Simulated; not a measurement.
**An interface of AlN on GaN**

The task, for GaN: strain AlN to the base's plane, then build the interface, and read its line-up and energy.

Program: an electronic-structure code. Level of theory: DFT PBE, scalar-relativistic, plane waves, PAW. These are calculated values, not measurements.

1 further run of the same task is left out (set aside as unsound or not needed).

## Step 1: Starting point

Symmetry: P6_3mc, No. 186, hexagonal system. The conventional cell has a = 3.218 Å, b = 3.218 Å, c = 5.243 Å, α = 90.00°, β = 90.00°, γ = 120.00°. Around Ga (site symmetry 3m) lie 4 N at 1.97 to 1.98 Å. N (site symmetry 3m) is surrounded by 4 Ga at 1.97 to 1.98 Å.

Coordinates:

```cif
data_structure
_symmetry_space_group_name_H-M 'P 1'
_symmetry_Int_Tables_number 1
_cell_length_a 3.2184
_cell_length_b 3.2184
_cell_length_c 5.2432
_cell_angle_alpha 90.000
_cell_angle_beta 90.000
_cell_angle_gamma 120.000
_cell_volume 47.03
loop_
_atom_site_label
_atom_site_type_symbol
_atom_site_fract_x
_atom_site_fract_y
_atom_site_fract_z
_atom_site_occupancy
Ga1 Ga 0.66667 0.33333 0.49913 1
Ga2 Ga 0.33333 0.66667 0.99913 1
N1 N 0.66667 0.33333 0.87587 1
N2 N 0.33333 0.66667 0.37587 1
```

It goes back to an entry of the Materials Project.

It is the result of an earlier relaxation at this level (volume 11.76 Å³/atom; gap on the mesh: 1.71 eV).

## Step 2: AlN strained to the base's plane

The (001) plane of AlN is fitted to the (001) plane of GaN, a strain of +2.8 % along x and +2.8 % along y; the third vector and the atoms relax.

input.yaml reads:

```yaml
crystal:
  lattice:
    - [3.2183708026, 0.0, 0.0]
    - [-1.6091854013, 2.7871908738, 0.0]
    - [0.0, 0.0, 4.8535445131]
  atoms:
    - { symbol: Al, position: [0.3333333333, 0.6666666667, 0.4992342259] }
    - { symbol: Al, position: [0.6666666667, 0.3333333333, 0.9992342259] }
    - { symbol: "N", position: [0.3333333333, 0.6666666667, 0.8807657741] }
    - { symbol: "N", position: [0.6666666667, 0.3333333333, 0.3807657741] }
basis:
  ecutwfc: 420
kpoints:
  mp_grid: { grid: [9, 9, 6] }
hamiltonian:
  xc: pbe
scf:
  occupations: { method: gaussian, width: 0.02 }
output:
  forces: true
  stress: true
  eigenvalues: true
relax:
  adjacent_minimum: "off"
  f_tol: 0.01
  max_steps: 50
  cell: { fix: [a, b, gamma], stress_tol: 0.1 }
```

On the command line:

```
dft run input.yaml --threads 4 --pin off --max-ram 8192MiB --backend cpu --events-out ev --progress --plain --runs-dir out
```

What it wrote:

```text
Warning: RAYON_NUM_THREADS=4 ignored (pool sized by the plan → 4); use --threads N
Engine: dft, aarch64-unknown-linux-gnu
Pseudopotentials: kind: paw
Pseudopotential: Al, paw, valence charge 3, recommended cutoff 420 eV (normal), Al.paw
Pseudopotential: N, paw, valence charge 5, recommended cutoff 420 eV (normal), N.paw
Functional definition: PBE
  parameter kappa = 0.804
  parameter beta = 0.06672455060314922
  exchange = pbe_x(kappa = kappa, mu = beta*pi^2/3)
  correlation = pbe_c(beta = beta)
Crystal: 4 atoms, lattice volume = 43.537 Å³
Basis set: ecut = 420 eV, 869 PW (Γ), exchange–correlation on 48×48×72 points (8 copies of the dense FFT grid, shifted against one another)
Bands: 12, of which v1, the nominal top of the filled ones, is band 8 counted from 1 (7 counted from 0)
Symmetry: 12 space group operations
Space group: P63mc (ITA 186), of the structure as read, at distance tolerance 3.5e-5 Å
k-points: 48 of 486 (time reversal used)
Non-local potential: Al, projectors of the file, l = 0: 2, l = 1: 2, l = 2: 1
Non-local potential: N, projectors of the file, l = 0: 2, l = 1: 2, l = 2: 1
PAW form: soft (Blöchl's): semilocal exchange-correlation on the pseudo side does not see the compensation charge
PAW one-centre angular grid: Al, 110 points (default); XC on 64 Gauss nodes
PAW one-centre angular grid: N, 110 points (default); XC on 64 Gauss nodes
Initial density: superposition of atomic densities (neutral atoms: chi_scale 0, normalization atom), corrected by the library's trained network
Initial wavefunctions: pseudopotential atomic-orbital guess
Functional: x = pbe(κ = 0.804, μ = 0.2195149727645171), c = pbe(β = 0.06672455060314922)
SCF iter   1: F=—  HF=-1848.369218 eV  |F-HF|=—  |Δ(HF+E_count)|=         —  Δρ=1.00e-3  dr2=1.31e-4  ethr=1.77e-3  ⟨swp⟩=6.3  Hψ=3895  notcnv=0
preconditioner: auto → none  [insulator: Δε(μ)=3.694 eV  Ē_g=12.775 eV  σ=0.020 eV  W_gap=1.00  n_scr=8 (ndim 8)  ℏωp=22.5 eV  f_vac=0.000  D(μ)=0.00/eV (n_scr^D=0)  ε∞_Penn≈4.1]
SCF iter   2: F=—  HF=-1848.369529 eV  |F-HF|=—  |Δ(HF+E_count)|=   3.12e-4  Δρ=4.88e-4  dr2=2.69e-5  ethr=8.19e-7  ⟨swp⟩=2.3  Hψ=1389  notcnv=0
SCF iter   3: F=—  HF=-1848.369397 eV  |F-HF|=—  |Δ(HF+E_count)|=   1.33e-4  Δρ=4.41e-5  dr2=4.45e-7  ethr=1.68e-7  ⟨swp⟩=2.2  Hψ=925  notcnv=0
iter 4 did not close the SCF: its close was put off for the readings that it lacked (scf_convergence_deferred on its scf_iter line)
SCF iter   4: F=-1848.369397 eV  HF=-1848.369397 eV  |F-HF|=2.18e-8  |Δ(HF+E_count)|=   5.22e-7  Δρ=1.45e-5  dr2=3.55e-8  ethr=2.78e-9  ⟨swp⟩=2.5  Hψ=993  notcnv=0
iter 5 did not close the SCF: its close was put off for the readings that it lacked (scf_convergence_deferred on its scf_iter line)
SCF iter   5: F=-1848.369397 eV  HF=-1848.369397 eV  |F-HF|=3.28e-9  |Δ(HF+E_count)|=   2.63e-8  Δρ=3.69e-6  dr2=4.20e-9  ethr=2.22e-10  ⟨swp⟩=2.7  Hψ=1036  notcnv=0
SCF iter   6: F=-1848.369397 eV  HF=-1848.369397 eV  |F-HF|=2.05e-12  |Δ(HF+E_count)|=   1.15e-9  Δρ=3.33e-7  dr2=2.65e-11  ethr=2.62e-11  ⟨swp⟩=2.0  Hψ=1746  notcnv=0
SCF 1 converged in 6 iterations: F = -1848.369397 eV  dr2 = 2.65e-11
relax step   1: F+E_penalty+E_count = -1848.36939712 eV  Δ(F+E_penalty+E_count) = +0.000e0 eV  max|allowed force component| = 7.550e-1 eV/Å  Δτ_max = 0.0000 Å  P = -3.702 GPa  Ω = 43.537 Å³  fix = [a, b, gamma]  reactions: a -11.273, b -11.273 GPa  (6 SCF iters, dr2 threshold 1.00e-7 eV, accepted)
Crystal: 4 atoms, lattice volume = 43.950 Å³
Initial density: handed on by an earlier stage of this run
Initial wavefunctions: those handed on with the density
iter 1 solved again at ethr=2.34e-5 eV; its pass at ethr=3.10e-3 eV (dr2=3.74e-3 eV) is discarded
SCF iter   1: F=—  HF=-1848.397730 eV  |F-HF|=—  |Δ(HF+E_count)|=         —  Δρ=2.93e-3  dr2=3.84e-3  ethr=2.34e-5  ⟨swp⟩=1.4  Hψ=3845  notcnv=0
preconditioner: auto → none  [insulator: Δε(μ)=3.593 eV  Ē_g=12.693 eV  σ=0.020 eV  W_gap=1.00  n_scr=8 (ndim 8)  ℏωp=22.4 eV  f_vac=0.000  D(μ)=0.00/eV (n_scr^D=0)  ε∞_Penn≈4.1]
SCF iter   2: F=—  HF=-1848.396479 eV  |F-HF|=—  |Δ(HF+E_count)|=   1.25e-3  Δρ=7.29e-4  dr2=1.91e-4  ethr=2.34e-5  ⟨swp⟩=2.5  Hψ=1068  notcnv=0
SCF iter   3: F=—  HF=-1848.396169 eV  |F-HF|=—  |Δ(HF+E_count)|=   3.10e-4  Δρ=1.72e-4  dr2=7.98e-6  ethr=1.19e-6  ⟨swp⟩=2.0  Hψ=951  notcnv=0
iter 4 did not close the SCF: its close was put off for the readings that it lacked (scf_convergence_deferred on its scf_iter line)
SCF iter   4: F=-1848.396167 eV  HF=-1848.396167 eV  |F-HF|=3.92e-8  |Δ(HF+E_count)|=   1.65e-6  Δρ=2.13e-5  dr2=9.70e-8  ethr=4.99e-8  ⟨swp⟩=2.0  Hψ=961  notcnv=0
iter 5 did not close the SCF: its close was put off for the readings that it lacked (scf_convergence_deferred on its scf_iter line)
SCF iter   5: F=-1848.396167 eV  HF=-1848.396167 eV  |F-HF|=2.33e-9  |Δ(HF+E_count)|=   4.71e-8  Δρ=3.38e-6  dr2=3.65e-9  ethr=6.06e-10  ⟨swp⟩=2.5  Hψ=943  notcnv=0
SCF iter   6: F=-1848.396167 eV  HF=-1848.396167 eV  |F-HF|=5.57e-11  |Δ(HF+E_count)|=   2.95e-9  Δρ=3.63e-7  dr2=3.59e-11  ethr=2.28e-11  ⟨swp⟩=1.1  Hψ=1777  notcnv=0
SCF 2 converged in 6 iterations: F = -1848.396167 eV  dr2 = 3.59e-11
relax step   2: F+E_penalty+E_count = -1848.39616706 eV  Δ(F+E_penalty+E_count) = -2.677e-2 eV  max|allowed force component| = 5.211e-1 eV/Å  Δτ_max = 0.0020 Å  P = -5.674 GPa  Ω = 43.950 Å³  energy of the carried Pulay correction = -1.201e-3 eV  fix = [a, b, gamma]  reactions: a -11.695, b -11.695 GPa  (6 SCF iters, dr2 threshold 4.00e-7 eV, accepted)
Crystal: 4 atoms, lattice volume = 44.329 Å³
Basis set: ecut = 420 eV, 881 PW (Γ), exchange–correlation on 48×48×72 points (8 copies of the dense FFT grid, shifted against one another)
iter 1 solved again at ethr=3.66e-5 eV; its pass at ethr=3.10e-3 eV (dr2=5.86e-3 eV) is discarded
SCF iter   1: F=—  HF=-1848.418059 eV  |F-HF|=—  |Δ(HF+E_count)|=         —  Δρ=3.63e-3  dr2=5.78e-3  ethr=3.66e-5  ⟨swp⟩=1.0  Hψ=3976  notcnv=0
preconditioner: auto → none  [insulator: Δε(μ)=3.481 eV  Ē_g=12.634 eV  σ=0.020 eV  W_gap=1.00  n_scr=8 (ndim 8)  ℏωp=22.3 eV  f_vac=0.000  D(μ)=0.00/eV (n_scr^D=0)  ε∞_Penn≈4.1]
SCF iter   2: F=—  HF=-1848.415980 eV  |F-HF|=—  |Δ(HF+E_count)|=   2.08e-3  Δρ=1.03e-3  dr2=3.58e-4  ethr=3.61e-5  ⟨swp⟩=2.9  Hψ=1114  notcnv=0
SCF iter   3: F=—  HF=-1848.415601 eV  |F-HF|=—  |Δ(HF+E_count)|=   3.79e-4  Δρ=2.29e-4  dr2=1.11e-5  ethr=2.24e-6  ⟨swp⟩=2.4  Hψ=951  notcnv=0
iter 4 did not close the SCF: its close was put off for the readings that it lacked (scf_convergence_deferred on its scf_iter line)
SCF iter   4: F=-1848.415600 eV  HF=-1848.415600 eV  |F-HF|=1.84e-9  |Δ(HF+E_count)|=   1.29e-6  Δρ=3.09e-5  dr2=2.19e-7  ethr=6.97e-8  ⟨swp⟩=2.0  Hψ=958  notcnv=0
iter 5 did not close the SCF: its close was put off for the readings that it lacked (scf_convergence_deferred on its scf_iter line)
SCF iter   5: F=-1848.415600 eV  HF=-1848.415600 eV  |F-HF|=3.96e-9  |Δ(HF+E_count)|=   4.70e-8  Δρ=4.84e-6  dr2=7.64e-9  ethr=1.37e-9  ⟨swp⟩=2.6  Hψ=963  notcnv=0
SCF iter   6: F=-1848.415600 eV  HF=-1848.415600 eV  |F-HF|=6.91e-11  |Δ(HF+E_count)|=   5.15e-9  Δρ=4.73e-7  dr2=5.13e-11  ethr=4.78e-11  ⟨swp⟩=1.2  Hψ=1854  notcnv=0
SCF 3 converged in 6 iterations: F = -1848.415600 eV  dr2 = 5.13e-11
relax step   3: F+E_penalty+E_count = -1848.41559986 eV  Δ(F+E_penalty+E_count) = -1.943e-2 eV  max|allowed force component| = 1.481e-1 eV/Å  Δτ_max = 0.0094 Å  P = -7.597 GPa  Ω = 44.329 Å³  energy of the carried Pulay correction = -2.297e-3 eV  fix = [a, b, gamma]  reactions: a -11.670, b -11.670 GPa  (6 SCF iters, dr2 threshold 4.00e-7 eV, accepted)
[... 12 lines left out ...]
relax step   4: F+E_penalty+E_count = -1848.41813143 eV  Δ(F+E_penalty+E_count) = -2.532e-3 eV  max|allowed force component| = 1.784e-2 eV/Å  Δτ_max = 0.0097 Å  P = -7.178 GPa  Ω = 44.152 Å³  energy of the carried Pulay correction = -1.786e-3 eV  fix = [a, b, gamma]  reactions: a -10.933, b -10.933 GPa  (6 SCF iters, dr2 threshold 4.00e-7 eV, accepted)
[... 12 lines left out ...]
relax step   5: F+E_penalty+E_count = -1848.41806744 eV  Δ(F+E_penalty+E_count) = +6.399e-5 eV  max|allowed force component| = 1.912e-4 eV/Å  Δτ_max = 0.0017 Å  P = -7.407 GPa  Ω = 44.223 Å³  energy of the carried Pulay correction = -1.992e-3 eV  fix = [a, b, gamma]  reactions: a -11.120, b -11.120 GPa  (6 SCF iters, dr2 threshold 2.73e-7 eV, accepted)
[... 11 lines left out ...]
relax step   6: F+E_penalty+E_count = -1848.42045977 eV  Δ(F+E_penalty+E_count) = -2.392e-3 eV  max|allowed force component| = 2.091e-4 eV/Å  Δτ_max = 0.0000 Å  P = -7.312 GPa  Ω = 44.223 Å³  fix = [a, b, gamma]  reactions: a -11.070, b -11.070 GPa  stress off target by 2.04e-1 GPa on what of the cell is left free  SCF on the basis re-selected at this cell (its energy is not comparable with the rows above)  (6 SCF iters)
[... 14 lines left out ...]
relax step   7: F+E_penalty+E_count = -1848.42038666 eV  Δ(F+E_penalty+E_count) = +7.311e-5 eV  max|allowed force component| = 1.169e-4 eV/Å  Δτ_max = 0.0004 Å  P = -7.418 GPa  Ω = 44.255 Å³  energy of the carried Pulay correction = -9.382e-5 eV  fix = [a, b, gamma]  reactions: a -11.130, b -11.130 GPa  (6 SCF iters, dr2 threshold 1.04e-7 eV, accepted)
iter 1 solved again at ethr=9.86e-9 eV; its pass at ethr=3.10e-3 eV (dr2=1.58e-6 eV) is discarded
SCF iter   1: F=—  HF=-1848.420746 eV  |F-HF|=—  |Δ(HF+E_count)|=         —  Δρ=9.34e-6  dr2=7.30e-9  ethr=9.86e-9  ⟨swp⟩=3.1  Hψ=5576  notcnv=0
preconditioner: auto → none  [insulator: Δε(μ)=3.480 eV  Ē_g=12.662 eV  σ=0.020 eV  W_gap=1.00  n_scr=8 (ndim 8)  ℏωp=22.3 eV  f_vac=0.000  D(μ)=0.00/eV (n_scr^D=0)  ε∞_Penn≈4.1]
SCF iter   2: F=—  HF=-1848.420504 eV  |F-HF|=—  |Δ(HF+E_count)|=   2.42e-4  Δρ=3.80e-6  dr2=1.62e-9  ethr=4.56e-11  ⟨swp⟩=3.4  Hψ=1238  notcnv=0
SCF iter   3: F=—  HF=-1848.420504 eV  |F-HF|=—  |Δ(HF+E_count)|=   1.40e-9  Δρ=2.34e-6  dr2=5.37e-10  ethr=1.01e-11  ⟨swp⟩=1.0  Hψ=576  notcnv=0
iter 4 did not close the SCF: its close was put off for the readings that it lacked (scf_convergence_deferred on its scf_iter line)
SCF iter   4: F=-1848.420504 eV  HF=-1848.420504 eV  |F-HF|=1.14e-12  |Δ(HF+E_count)|=   1.02e-9  Δρ=1.95e-7  dr2=7.54e-12  ethr=3.35e-12  ⟨swp⟩=2.6  Hψ=966  notcnv=0
iter 5 did not close the SCF: its close was put off for the readings that it lacked (scf_convergence_deferred on its scf_iter line)
SCF iter   5: F=-1848.420504 eV  HF=-1848.420504 eV  |F-HF|=4.55e-13  |Δ(HF+E_count)|=  2.27e-13  Δρ=7.38e-8  dr2=8.32e-13  ethr=1.00e-12  ⟨swp⟩=1.0  Hψ=576  notcnv=0
iter 6 did not close the SCF: its close was put off for the readings that it lacked (scf_convergence_deferred on its scf_iter line)
SCF iter   6: F=-1848.420504 eV  HF=-1848.420504 eV  |F-HF|=0.00e0  |Δ(HF+E_count)|=  6.82e-13  Δρ=2.20e-8  dr2=6.20e-14  ethr=1.00e-12  ⟨swp⟩=1.0  Hψ=576  notcnv=0
iter 7 did not close the SCF: its close was put off for the readings that it lacked (scf_convergence_deferred on its scf_iter line)
SCF iter   7: F=-1848.420504 eV  HF=-1848.420504 eV  |F-HF|=0.00e0  |Δ(HF+E_count)|=  2.27e-13  Δρ=9.58e-9  dr2=1.28e-14  ethr=1.00e-12  ⟨swp⟩=1.0  Hψ=576  notcnv=0
SCF iter   8: F=-1848.420504 eV  HF=-1848.420504 eV  |F-HF|=4.55e-13  |Δ(HF+E_count)|=    0.00e0  Δρ=4.24e-9  dr2=2.34e-15  ethr=1.00e-12  ⟨swp⟩=1.0  Hψ=1344  notcnv=0
SCF 8 converged in 8 iterations: F = -1848.420504 eV  dr2 = 2.34e-15
relax step   8: F+E_penalty+E_count = -1848.42050376 eV  Δ(F+E_penalty+E_count) = -1.171e-4 eV  max|allowed force component| = 1.126e-4 eV/Å  Δτ_max = 0.0000 Å  P = -7.416 GPa  Ω = 44.255 Å³  fix = [a, b, gamma]  reactions: a -11.130, b -11.130 GPa  stress off target by 1.27e-2 GPa on what of the cell is left free  SCF on the basis re-selected at this cell (its energy is not comparable with the rows above)  (8 SCF iters)
basis re-selected at this cell: Δ(F+E_penalty+E_count) = -1.171e-4 eV, ΔP = +0.002 GPa vs the last step (what re-selecting the basis moved, of the pressure what is left beyond the Pulay correction that the steps carried, after the strain that the cell walked since its last selection, with what the two solves' SCF thresholds leave and, on support functions, any second-order correction that the steps lacked; it is no measure of the basis error at this ecutwfc). This SCF's stress stands 1.27e-2 GPa from its target on what of the cell is left free (relax.cell.stress_tol is 1.00e-1 GPa) and its largest allowed force component is 1.13e-4 eV/Å (relax.f_tol is 1.00e-2 eV/Å): within both
SCF converged after 8 iterations
Free energy (F): -1848.420504 eV
Harris-Foulkes:  -1848.420504 eV  (|F-HF|=4.55e-13)
Internal energy: -1848.420504 eV  (E = F + TS)
E sigma→0 (E₀):  -1848.420504 eV
Fermi energy:    8.527490 eV
--- Per-component energies (eV) ---
  E_band       = 22.936375
  E_kinetic    = 313.936839
  E_local      = -458.946871  (includes V_loc(G=0)·N_el)
  E_nonlocal   = 109.740824
  E_hartree    = 158.999231
  E_xc         = -202.257002
  E_vxc        = -214.101925  (∫ρ·V_xc dr)
  E_paw        = -1189.499140  (= ΣΔE_a)
  E_vpaw       = -45.691150  (= ΣTr[D̂ρ^β])
  E_aug_tail   = 0.000197  (compensation charges beyond the density's cutoff)
  E_ewald      = -580.394580
  E_smearing   = -0.000000  (= −TS)
  E_closure    = 0.000000  (closes the sum)
  Σ components = -1848.420504   (vs F -1848.420504, Δ=0.00e0)
--- Forces (eV/Å), atoms counted from 1 ---
  atom   1  Al     0.00000000    -0.00000000    -0.00011218
  atom   2  Al    -0.00000000     0.00000000    -0.00011218
  atom   3  N      0.00000000     0.00000000     0.00011295
  atom   4  N     -0.00000000    -0.00000000     0.00011295
  max |Σ_I F_I| component: 1.55e-6 eV/Å
--- Stress (GPa, compression-positive) ---
      -11.130153       0.000000      -0.000000
        0.000000     -11.130153       0.000000
       -0.000000       0.000000       0.012721
  P = ⅓ Tr σ = -7.4159 GPa (-74.159 kbar)
--- Band table (eV; the first three rows and the last of 48) ---
  k-point 0: bands = ["-8.2851", "-6.1435", "0.9780", "5.5190", "5.5190", "6.2791", "6.2791", "6.7876", "10.2674", "12.3557", "16.9014", "16.9014"]
  k-point 1: bands = ["-8.1781", "-6.3480", "1.3338", "5.5667", "5.5667", "6.1751", "6.2249", "6.2249", "10.7759", "12.4514", "16.8010", "16.8653"]
  k-point 2: bands = ["-7.8684", "-6.8372", "2.2672", "4.9139", "5.6996", "5.6996", "6.0800", "6.0800", "11.7027", "12.6046", "16.4690", "16.9134"]
  k-point 47: bands = ["-5.9798", "-5.9798", "1.7729", "1.7729", "2.9170", "2.9170", "5.9709", "5.9709", "13.9812", "13.9812", "14.2122", "14.2122"]
--- Relaxed structure (6 steps of the walk, 6 accepted, 2 SCFs on fresh bases) ---
  F+E_penalty+E_count = -1848.42050376 eV   max|allowed force component| = 1.126e-4 eV/Å   (the final SCF, on the basis selected at the relaxed cell)
  cell:  # Å, volume = 44.2546 Å³
    - [3.218370802571298, 1.1930226797810114e-96, 5.285797858497268e-34]
    - [-1.609185401285649, 2.7871908738248568, -6.711908017895761e-34]
    - [7.971379547990043e-34, -7.085670709324482e-34, 4.933508317176146]
  atoms:
    - { symbol: Al, position: [0.3333333333333333, 0.6666666666666666, 0.4953354105770653] }
    - { symbol: Al, position: [0.6666666666666665, 0.3333333333333333, 0.9953354105770651] }
    - { symbol: N, position: [0.3333333333333333, 0.6666666666666666, 0.8846645894229346] }
    - { symbol: N, position: [0.6666666666666665, 0.3333333333333333, 0.38466458942293463] }
```

It took 5.6 s on 4 threads of Arm Neoverse V2, shared host; peak memory 0.34 GiB.

The steps of the relaxation:

| step | E - E(step 1) (eV/cell) | largest force component (eV/Å) | pressure (GPa) | volume (Å³) |
| --- | --- | --- | --- | --- |
| 1 | 0.0000 | 0.7550 | -3.70 | 43.54 |
| 2 | -0.0268 | 0.5211 | -5.67 | 43.95 |
| 3 | -0.0462 | 0.1481 | -7.60 | 44.33 |
| 4 | -0.0487 | 0.0178 | -7.18 | 44.15 |
| 5 | -0.0487 | 0.0002 | -7.41 | 44.22 |
| 6 | -0.0511 | 0.0002 | -7.31 | 44.22 |
| 7 | -0.0510 | 0.0001 | -7.42 | 44.25 |
| 8 | -0.0511 | 0.0001 | -7.42 | 44.25 |

Step 1 is the start. Steps 6, 8 each repeat the geometry before them on a plane-wave basis chosen anew, so the energy can jump there without any move.

|  | before | after | change |
| --- | --- | --- | --- |
| a (Å) | 3.218 | 3.218 | 0.0 % |
| b (Å) | 3.218 | 3.218 | 0.0 % |
| c (Å) | 4.854 | 4.934 | +1.6 % |
| volume (Å³/atom) | 10.88 | 11.06 | +1.6 % |
| shortest distance (Å) | 1.852 | 1.921 | +3.7 % |
| space group (0.01 Å) | P6_3mc | P6_3mc | same |

Forces and stress were held to the start's 12 operations: a distortion of lower symmetry was not tested.

The pressure that remains comes from the held plane.

## Step 3: Band edges of the strained film

input.yaml reads:

```yaml
crystal:
  lattice:
    - [3.2183708026, 0.0, 0.0]
    - [-1.6091854013, 2.7871908738, 0.0]
    - [0.0, 0.0, 4.9335083172]
  atoms:
    - { symbol: Al, position: [0.3333333333, 0.6666666667, 0.4953354106] }
    - { symbol: Al, position: [0.6666666667, 0.3333333333, 0.9953354106] }
    - { symbol: "N", position: [0.3333333333, 0.6666666667, 0.8846645894] }
    - { symbol: "N", position: [0.6666666667, 0.3333333333, 0.3846645894] }
basis:
  ecutwfc: 420
kpoints:
  mp_grid: { grid: [9, 9, 6] }
  band_path: { path: [VBM, CBM], npoints: 2 }
hamiltonian:
  xc: pbe
scf:
  occupations: { method: gaussian, width: 0.02 }
output:
  forces: true
  stress: true
  eigenvalues: true
  write_density: true
  write_potential: true
  elf: true
  volumetric_format: npy
```

On the command line:

```
dft run input.yaml --threads 4 --pin off --max-ram 8192MiB --backend cpu --events-out ev --progress --plain --runs-dir out
```

What it wrote, shortened:

```text
Warning: RAYON_NUM_THREADS=4 ignored (pool sized by the plan → 4); use --threads N
[...]
[... 4 set-up lines as earlier in the session ...]
[...]
Crystal: 4 atoms, lattice volume = 44.255 Å³
[...]
  atom   3  N     -0.00000000     0.00000000     0.00011284
  atom   4  N      0.00000000    -0.00000000     0.00011284
[...]
--- Stress (GPa, compression-positive) ---
      -11.130152       0.000000      -0.000000
        0.000000     -11.130152       0.000000
       -0.000000       0.000000       0.012718
  P = ⅓ Tr σ = -7.4159 GPa (-74.159 kbar)
--- Band table (eV; the first three rows and the last of 48) ---
  k-point 0: bands = ["-8.2851", "-6.1435", "0.9780", "5.5190", "5.5190", "6.2791", "6.2791", "6.7876", "10.2674", "12.3557", "16.9014", "16.9014"]
[...]
```

Run time: 1.4 s. Hardware: 4 threads of Arm Neoverse V2, shared host; peak memory 0.32 GiB.

## Step 4: Building the stack

8 atoms of AlN (001) lie on 8 atoms of GaN (001), repeated as a superlattice. The planes that meet are Ga and N at one interface, N and Al at the other. The film is shifted by (0, 0) of the plane's vectors.

The stack as built. Layers, bottom to top:

| plane | atoms per cell | height over the lowest (Å) |
| --- | --- | --- |
| 1 | N | 0.00 |
| 2 | Ga | 0.65 |
| 3 | N | 2.62 |
| 4 | Ga | 3.27 |
| 5 | N | 5.24 |
| 6 | Ga | 5.89 |
| 7 | N | 7.86 |
| 8 | Ga | 8.51 |
| 9 | N | 10.49 |
| 10 | Al | 11.04 |
| 11 | N | 12.96 |
| 12 | Al | 13.50 |
| 13 | N | 15.42 |
| 14 | Al | 15.97 |
| 15 | N | 17.89 |
| 16 | Al | 18.44 |

(Continued in part 2 of 4.)
